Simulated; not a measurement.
# GePH2 (quartet): one geometry, many settings

What do other methods and options give for GePH2 (quartet) at this geometry, and how long do they take?

Method: the settings change from run to run; program: unnamed code, Gaussian basis.

21 further runs of the same task are left out: 13 that didn't finish, 8 set aside as unsound or not needed.

### 1 The geometry

The geometry is a PBE0/def2-TZVP stationary point (not a proven minimum). No spin-orbit coupling is included. The filled d shell of Ge may be among the frozen orbitals whatever the setting's name suggests; the logs give the count.

4 atoms, charge 0, spin multiplicity 4.

Atoms are counted from 1 here; the program's logs count them from 0.

Bond lengths: Ge1–P2 2.570 Å, P2–H3 1.417 Å, P2–H4 1.417 Å. Angles: Ge1–P2–H3 131.2°, Ge1–P2–H4 131.2°, H3–P2–H4 97.5°.

### 2 CCSD(T) on ROHF/6-31G

in.yaml

```yaml
crystal:
  periodic: [false, false, false]
  atoms:
    - {symbol: Ge, position_ang: [0.000000, 0.000000, 0.820452]}
    - {symbol: P, position_ang: [0.000000, 0.000000, -1.749476]}
    - {symbol: H, position_ang: [0.000000, 1.065765, -2.683586]}
    - {symbol: H, position_ang: [0.000000, -1.065765, -2.683586]}
basis:
  gaussian: {orbitals: 6-31G, point_charges: [{charge: 0.50, position_ang: [4.277, 0.542, 0.177]}]}
magnetization: {spin_polarized: false, initial_magnetization: 3}
hamiltonian: {pseudopotentials: {relativity: none}}
correlation: {method: ccsd_t, electrons: outside_noble_gas, diis_vectors: 4}
scf: {lower_state_search: off}
output: {forces: true}
```

Launch:

```bash
> dft run in.yaml --threads 1 --pin off --events-out ev --progress --plain --max-ram 2393MiB
```

What it wrote (excerpt; [...] marks lines left out):

```text
Functional definition: HF
  name "HF"
  cite "Fock, Z. Phys. 61, 126 (1930) doi:10.1007/BF01340294"
  parent pbe
[...]
454 factors; integrals over basis functions are off by at most 4.8e-4 eV
[...]
mean field -65764.41534618 eV, -2416.7976872505 hartree, gradient 2.2e-6 eV, S^2 3.750000; 0 other end points of the search recorded, 0 dependent functions left out
19 core orbitals not correlated: weight in the atoms' cores, before any rotation towards them, 0.999 or more for the frozen orbitals, at most 0.000 for the correlated occupied ones
reference -65764.41534618 eV, -2416.7976872505 hartree; 7, 4 occupied and 20, 23 virtual orbitals, 454 factors
second order -1.93245186 eV of doubles, -0.05052543 eV of singles
cycle   1  -2.43732263 eV  change   -4.5e-1 eV  update   6.1e-2
[...]
cycle  16  -2.67201275 eV  change    3.2e-7 eV  update   7.1e-7
perturbative correction -0.04121989 eV, -0.0015148031 hartree
[...]
Total energy: -65767.12857883 eV, -2416.8973967111 hartree
Atom 0 at     0.000000     0.000000     0.820452 Å, force     0.164677     0.020949     1.166869 eV/Å
Atom 1 at     0.000000     0.000000    -1.749476 Å, force    -0.039245    -0.014795    -0.579639 eV/Å
Atom 2 at     0.000000     1.065765    -2.683586 Å, force    -0.026194     0.600763    -0.336532 eV/Å
Atom 3 at     0.000000    -1.065765    -2.683586 Å, force    -0.021786    -0.596004    -0.325240 eV/Å
Dipole moment:    -0.137167    -0.018769    -0.865717 e Å
Checks for a lower state left out: starts, cluster_reference, orbital_swaps, neighbouring_geometries, increment
```

Wall time 1.3 s (1 thread of Intel Xeon 6975P-C, shared host).

From the report: correlation -2.7132 eV; T1 0.017; largest double amplitude 0.06.

### 3 CCSD on UHF/cc-pVDZ

in.yaml

```yaml
crystal:
  periodic: [false, false, false]
  atoms:
    - {symbol: Ge, position_ang: [0.000000, 0.000000, 0.820452]}
    - {symbol: P, position_ang: [0.000000, 0.000000, -1.749476]}
    - {symbol: H, position_ang: [0.000000, 1.065765, -2.683586]}
    - {symbol: H, position_ang: [0.000000, -1.065765, -2.683586]}
basis:
  gaussian: {orbitals: cc-pVDZ, point_charges: [{charge: 0.50, position_ang: [3.257, -0.577, -0.719]}]}
magnetization: {spin_polarized: true, initial_magnetization: 3}
correlation: {method: ccsd, electrons: outside_noble_gas}
```

The command is unchanged.

What it wrote (excerpt; [...] marks lines left out):

```text
Functional definition: HF
  name "HF"
  cite "Fock, Z. Phys. 61, 126 (1930) doi:10.1007/BF01340294"
  parent pbe
[...]
609 factors; integrals over basis functions are off by at most 1.4e-3 eV
[...]
mean field -65774.38214774 eV, -2417.1639604519 hartree, gradient 6.2e-6 eV, S^2 3.792965; 2 other end points of the search recorded, 0 dependent functions left out
determinant -65774.38214774 eV, -2417.1639604519 hartree, with singles and doubles -65779.70379176 eV, -2417.3595272627 hartree
determinant -65772.56144590 eV, -2417.0970508936 hartree, with singles and doubles -65778.04257728 eV, -2417.2984787564 hartree
determinant -65772.24190516 eV, -2417.0853079877 hartree, with singles and doubles -65777.71288557 eV, -2417.2863628095 hartree
19 core orbitals not correlated: weight in the atoms' cores, before any rotation towards them, 1.000 or more for the frozen orbitals, at most 0.000 for the correlated occupied ones
reference -65774.38214774 eV, -2417.1639604519 hartree; 7, 4 occupied and 29, 32 virtual orbitals, 609 factors
second order -4.25899790 eV of doubles, -0.00000000 eV of singles
cycle   1  -5.32168832 eV  change   -4.4e-5 eV  update   8.2e-4
[...]
cycle   8  -5.32193743 eV  change    1.0e-5 eV  update   5.9e-6
Total energy: -65779.70408517 eV, -2417.3595380450 hartree
```

It took 1.8 s on 1 thread of Intel Xeon 6975P-C, shared host.

From the report: ⟨S²⟩ of the determinant 3.793 (pure quartet: 3.75); correlation -5.3219 eV; T1 0.018; largest double amplitude 0.05.

### 4 BCCD on ROHF/6-31G*

in.yaml

```yaml
crystal:
  periodic: [false, false, false]
  atoms:
    - {symbol: Ge, position_ang: [0.000000, 0.000000, 0.820452]}
    - {symbol: P, position_ang: [0.000000, 0.000000, -1.749476]}
    - {symbol: H, position_ang: [0.000000, 1.065765, -2.683586]}
    - {symbol: H, position_ang: [0.000000, -1.065765, -2.683586]}
basis:
  gaussian: {orbitals: "6-31G*"}
magnetization: {spin_polarized: false, initial_magnetization: 3}
correlation: {method: bccd, electrons: valence}
```

The command is unchanged.

What it wrote (excerpt; [...] marks lines left out):

```text
Functional definition: HF
  name "HF"
  cite "Fock, Z. Phys. 61, 126 (1930) doi:10.1007/BF01340294"
  parent pbe
[...]
539 factors; integrals over basis functions are off by at most 7.3e-4 eV
[...]
mean field -65766.55476648 eV, -2416.8763094960 hartree, gradient 3.2e-6 eV, S^2 3.750000; 5 other end points of the search recorded, 0 dependent functions left out
[...]
determinant -65766.55476648 eV, -2416.8763094960 hartree, with singles and doubles -65775.77721366 eV, -2417.2152281788 hartree
determinant -65764.93563924 eV, -2416.8168076678 hartree, with singles and doubles -65774.27474823 eV, -2417.1600135926 hartree
determinant -65764.55062849 eV, -2416.8026587835 hartree, with singles and doubles -65773.88218576 eV, -2417.1455871879 hartree
determinant -65764.29176678 eV, -2416.7931457912 hartree, with singles and doubles -65773.51989992 eV, -2417.1322734292 hartree
14 core orbitals not correlated: weight in the atoms' cores, before any rotation towards them, 1.000 or more for the frozen orbitals, at most 0.000 for the correlated occupied ones
reference -65766.55476648 eV, -2416.8763094960 hartree; 12, 9 occupied and 32, 35 virtual orbitals, 539 factors
second order -8.56904027 eV of doubles, -0.12782901 eV of singles
cycle   1  -9.21028824 eV  change    1.2e-2 eV  update   5.6e-3
[...]
cycle   8  -9.20498775 eV  change   -6.9e-6 eV  update   1.1e-5
Total energy: -65775.75975423 eV, -2417.2145865566 hartree
```

Wall time 3.7 s (1 thread of Intel Xeon 6975P-C, shared host).

From the report: correlation -9.2050 eV; largest double amplitude 0.05.

### 5 BCCD(T) on ROHF/def2-mTZVP

Edit in.yaml of step 4 so:

```diff
@@ -8,4 +8,5 @@
 basis:
-  gaussian: {orbitals: "6-31G*"}
+  gaussian: {orbitals: def2-mTZVP}
 magnetization: {spin_polarized: false, initial_magnetization: 3}
-correlation: {method: bccd, electrons: valence}
+correlation: {method: bccd_t, electrons: outside_noble_gas}
+output: {forces: true}
```

Launched as before.

What it wrote (excerpt; [...] marks lines left out):

```text
Functional definition: HF
  name "HF"
  cite "Fock, Z. Phys. 61, 126 (1930) doi:10.1007/BF01340294"
  parent pbe
[...]
585 factors; integrals over basis functions are off by at most 7.1e-4 eV
[...]
mean field -65774.75329389 eV, -2417.1775998212 hartree, gradient 1.7e-6 eV, S^2 3.750000; 5 other end points of the search recorded, 0 dependent functions left out
[...]
determinant -65774.75329389 eV, -2417.1775998212 hartree, with singles and doubles -65779.81128719 eV, -2417.3634776466 hartree
determinant -65773.14702805 eV, -2417.1185706406 hartree, with singles and doubles -65778.34523968 eV, -2417.3096013945 hartree
determinant -65772.76302420 eV, -2417.1044587592 hartree, with singles and doubles -65777.95279166 eV, -2417.2951791956 hartree
determinant -65772.51203995 eV, -2417.0952352582 hartree, with singles and doubles -65777.57846503 eV, -2417.2814229458 hartree
19 core orbitals not correlated: weight in the atoms' cores, before any rotation towards them, 1.000 or more for the frozen orbitals, at most 0.000 for the correlated occupied ones
reference -65774.75329389 eV, -2417.1775998212 hartree; 7, 4 occupied and 38, 41 virtual orbitals, 585 factors
second order -3.96678574 eV of doubles, -0.11910335 eV of singles
cycle   1  -5.04038980 eV  change   -1.1e-1 eV  update   1.4e-2
[...]
cycle  12  -5.04291270 eV  change   -1.9e-7 eV  update   4.3e-7
perturbative correction -0.14541053 eV, -0.0053437384 hartree
[...]
Total energy: -65779.94161712 eV, -2417.3682671833 hartree
Atom 0 at     0.000000     0.000000     0.820452 Å, force     0.000000     0.000000     0.555939 eV/Å
Atom 1 at     0.000000     0.000000    -1.749476 Å, force    -0.000000    -0.000000    -0.458655 eV/Å
Atom 2 at     0.000000     1.065765    -2.683586 Å, force     0.000000     0.127596    -0.048642 eV/Å
Atom 3 at     0.000000    -1.065765    -2.683586 Å, force    -0.000000    -0.127596    -0.048642 eV/Å
Dipole moment:    -0.000000    -0.000000    -0.701172 e Å
```

Run time: 6 s. Hardware: 1 thread of Intel Xeon 6975P-C, shared host; peak memory 0.29 GiB.

From the report: correlation -5.1883 eV; largest double amplitude 0.05.

### 6 NEVPT4(SD)(5,4)/STO-3G

Edit in.yaml of step 5 so:

```diff
@@ -8,5 +8,5 @@
 basis:
-  gaussian: {orbitals: def2-mTZVP}
+  gaussian: {orbitals: STO-3G}
 magnetization: {spin_polarized: false, initial_magnetization: 3}
-correlation: {method: bccd_t, electrons: outside_noble_gas}
-output: {forces: true}
+correlation: {method: fic_nevpt4_sd, electrons: outside_noble_gas, active_space: {window: {electrons: 5, orbitals: 4}}}
+accuracy: high
```

Same command.

What it wrote:

```text
Functional definition: HF
  name "HF"
  cite "Fock, Z. Phys. 61, 126 (1930) doi:10.1007/BF01340294"
  parent pbe
  exchange = exact_x
  correlation = 0
404 factors; integrals over basis functions are off by at most 9.7e-9 eV
mean field evaluation 1: about -65025.5298 eV, gradient 9.6e0 eV
mean field evaluation 2: about -65025.5610 eV, gradient 9.6e0 eV
mean field evaluation 4: about -65026.2655 eV, gradient 4.7e-1 eV
mean field evaluation 8: about -65026.2651 eV, gradient 5.3e-6 eV
mean field -65026.26508588 eV, -2389.6711655206 hartree, gradient 8.2e-9 eV, S^2 3.750000; 0 other end points of the search recorded, 0 dependent functions left out
reference -65026.26508588 eV, -2389.6711655206 hartree; 26, 23 occupied and 3, 6 virtual orbitals, 404 factors
state -65026.26508588 eV, -2389.6711655206 hartree
state -65026.26508588 eV, -2389.6711655206 hartree; corrected -65027.80966617 eV, -2389.7279277992 hartree
WARN: 1 active orbitals are nearly empty or full. The corrections depend on them more than the energy does, and are more stable in an active space without them
Total energy: -65027.80966617 eV, -2389.7279277992 hartree
```

It took 0.57 s on 1 thread of Intel Xeon 6975P-C, shared host.

From the report: 1 determinant; active occupations 2.00, 1.00, 1.00, 1.00. The report marks this result as in doubt.

### 7 BCCD/def2-mTZVP

Edit in.yaml of step 6 so:

```diff
@@ -8,5 +8,5 @@
 basis:
-  gaussian: {orbitals: STO-3G}
+  gaussian: {orbitals: def2-mTZVP}
 magnetization: {spin_polarized: false, initial_magnetization: 3}
-correlation: {method: fic_nevpt4_sd, electrons: outside_noble_gas, active_space: {window: {electrons: 5, orbitals: 4}}}
-accuracy: high
+hamiltonian: {xc: {name: PBE}}
+correlation: {method: bccd, electrons: outside_noble_gas, diis_vectors: 2}
```

Launched as before.

What it wrote (excerpt; [...] marks lines left out):

```text
Functional definition: PBE
  name "PBE"
  cite "Perdew, Burke & Ernzerhof, Phys. Rev. Lett. 77, 3865 (1996) doi:10.1103/PhysRevLett.77.3865"
  parent pbe
[...]
585 factors; integrals over basis functions are off by at most 7.1e-4 eV
[...]
mean field -65823.17973527 eV, -2418.9572387176 hartree, gradient 5.1e-6 eV, S^2 3.750000; 4 other end points of the search recorded, 0 dependent functions left out
[...]
19 core orbitals not correlated: weight in the atoms' cores, before any rotation towards them, 0.999 or more for the frozen orbitals, at most 0.000 for the correlated occupied ones
reference -65773.89816929 eV, -2417.1461745719 hartree; 7, 4 occupied and 38, 41 virtual orbitals, 585 factors
second order -4.19930052 eV of doubles, -0.39374895 eV of singles
cycle   1  -5.18542485 eV  change   -5.9e-1 eV  update   6.8e-2
[...]
cycle  12  -5.42659548 eV  change   -8.3e-6 eV  update   1.3e-5
Total energy: -65779.32476476 eV, -2417.3455982774 hartree
```

It took 3.5 s on 1 thread of Intel Xeon 6975P-C, shared host.

From the report: correlation -5.4266 eV; largest double amplitude 0.05.

### 8 The runs in one table

 † marks a result that the program doubts.

| level | correlated | functions | energy (eV) | time |
| --- | --- | --- | --- | --- |
| CCSD(T) on ROHF/6-31G (beside a point charge) | outside noble gas | 46 | -65767.1286 | 1.3 s |
| CCSD on UHF/cc-pVDZ (beside a point charge) | outside noble gas | 55 | -65779.7041 | 1.8 s |
| BCCD on ROHF/6-31G* | valence | 58 | -65775.7598 | 3.7 s |
| BCCD(T) on ROHF/def2-mTZVP | outside noble gas | 64 | -65779.9416 | 6 s |
| NEVPT4(SD)(5,4)/STO-3G † | outside noble gas | 29 | -65027.8097 | 0.57 s |
| BCCD/def2-mTZVP (on PBE orbitals) | outside noble gas | 64 | -65779.3248 | 3.5 s |

### 9 Summary of results

| quantity | value |
| --- | --- |
| runs | 6 |
| quickest | NEVPT4(SD)(5,4)/STO-3G †, 0.57 s |
| slowest | BCCD(T) on ROHF/def2-mTZVP, 6 s |

In words: Total energies in different bases, with other cores or another treatment of relativity can't be set against each other. BCCD(T) on ROHF/def2-mTZVP took 11 times as long as NEVPT4(SD)(5,4)/STO-3G †; the jobs differ in more than the method.
